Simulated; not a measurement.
# YHg (Pm-3m): test of the smearing width

Wanted for YHg (Pm-3m): a test of the smearing width.

Computed with the Python package of the program. Level of theory: DFT PBE, plane waves, PAW.

### Step 1. The system

The structure is cubic, space group Pm-3m (No. 221). The conventional cell has a = 3.680 Å, b = 3.680 Å, c = 3.680 Å, α = 90.00°, β = 90.00°, γ = 90.00°. Y (site symmetry m-3m) is surrounded by 8 Hg at 3.19 Å. Hg (site symmetry m-3m) has 8 Y at 3.19 Å as nearest neighbours.

No structure file is read: the coordinates are typed or built in the script.

### Step 2. The code

smear.py reads:

```python
# -*- coding: utf-8 -*-
'''How the energy of YHg depends on the smearing.'''

import csv
import warnings

import dft as az


def main():
    warnings.simplefilter('ignore', az.DeckWarning)

    xtal = (
        az.Lattice.of((3.68, 0.0, 0.0), (0.0, 3.68, 0.0), (0.0, 0.0, 3.68))
        .atom('Y', (0.5, 0.5, 0.5))
        .atom('Hg', (0.0, 0.0, 0.0))
    )

    job = xtal.calculation().pseudopotentials('paw').kpoints(6, 6, 6)

    rows = []
    for value in [0.25, 0.15, 0.1, 0.05, 0.025]:
        rep = job.occupations('cold', width=value).run(threads=1).report
        rows.append((value, rep['free_energy_ev'] / len(rep['lattice']['sites']), rep['n_iterations'], rep['n_kpoints']))

    with open('smear.csv', 'w', newline='') as handle:
        writer = csv.writer(handle)
        writer.writerow(['width (eV)', 'F/atom (eV)', 'iterations', 'k-points'])
        writer.writerows([round(v, 5) if isinstance(v, float) else v for v in row] for row in rows)

    # the last row is the reference
    for row in rows[:-1]:
        shift = 1000 * (row[1] - rows[-1][1])
        print(f'{row[0]}: {shift:+.2f} meV/atom' + ('  (within 2 meV)' if abs(shift) < 2 else ''))


if __name__ == '__main__':
    main()
```

### Step 3. The input behind the calls

The engine receives this input (first run):

```yaml
crystal:
  lattice:
    - [3.68, 0.0, 0.0]
    - [0.0, 3.68, 0.0]
    - [0.0, 0.0, 3.68]
  atoms:
    - { symbol: "Y", position: [0.5, 0.5, 0.5] }
    - { symbol: Hg, position: [0.0, 0.0, 0.0] }
kpoints:
  mp_grid:
    grid: [6, 6, 6]
hamiltonian:
  pseudopotentials:
    kind: paw
scf:
  occupations:
    method: cold
    width: 0.25
```

### Step 4. The run

Run with:

```sh
> python smear.py
```

Standard output:

```text
0.25: -5.77 meV/atom
0.15: -0.96 meV/atom  (within 2 meV)
0.1: +0.28 meV/atom  (within 2 meV)
0.05: -0.00 meV/atom  (within 2 meV)
```

It took 2.3 s on 1 thread, shared host.

File smear.csv afterwards:

```csv
width (eV),F/atom (eV),iterations,k-points
0.25,-8831.58956,6,20
0.15,-8831.58475,6,20
0.1,-8831.58351,6,20
0.05,-8831.58379,5,20
0.025,-8831.58379,5,20
```

### Step 5. What changed from run to run

The engine's inputs for some of the other runs:

Run 3, against run 1:

```diff
@@ -18 +18 @@
-    width: 0.25
+    width: 0.1
```

Run 4, against run 1:

```diff
@@ -18 +18 @@
-    width: 0.25
+    width: 0.05
```

Run 5, against run 1:

```diff
@@ -18 +18 @@
-    width: 0.25
+    width: 0.025
```

Lines on the test bed's own set-up are left out of the output.

A comment line of the script is reworded here; the code is as run.

### Step 6. The runs side by side

The 5 runs, in the order started:

```csv
run,width (eV),energy from run 5 (meV/atom),the same at zero width (meV/atom),SCF cycles,CPU time (s)
1,0.25,-5.77,-1.63,6,0.43
2,0.15,-0.96,0.88,6,0.35
3,0.1,0.28,0.58,6,0.36
4,0.05,0.00,-0.25,5,0.34
5,0.025,0.00,0.00,5,0.33
```

Energies are free energies F = E - TS of the smeared occupations. 

### Step 7. What came out

```
                              quantity           value
                         runs compared               5
       last run but one, from the last  -0.00 meV/atom
within 5 meV/atom of the last run from            0.15
```

Going from 0.025 to 0.25 eV changes F by -5.8 meV an atom. This scheme is built to cancel the term in the square of the width, but that needs a smooth density of states and a fine mesh, and here a sizeable shift remains. Notes:
- For a metal this k-point mesh is coarse: on a finer one energies can move by several to tens of meV an atom and pressures by half a GPa or more, differences at one mesh by less.
- The free energy holds a sizeable smearing term, which stands for no physical temperature.
- The narrowest width needs the finest mesh, so the last row is no converged reference.
- Spin-orbit coupling, which matters for elements this heavy, is left out.
- No functional is typed, so the default, PBE, holds.
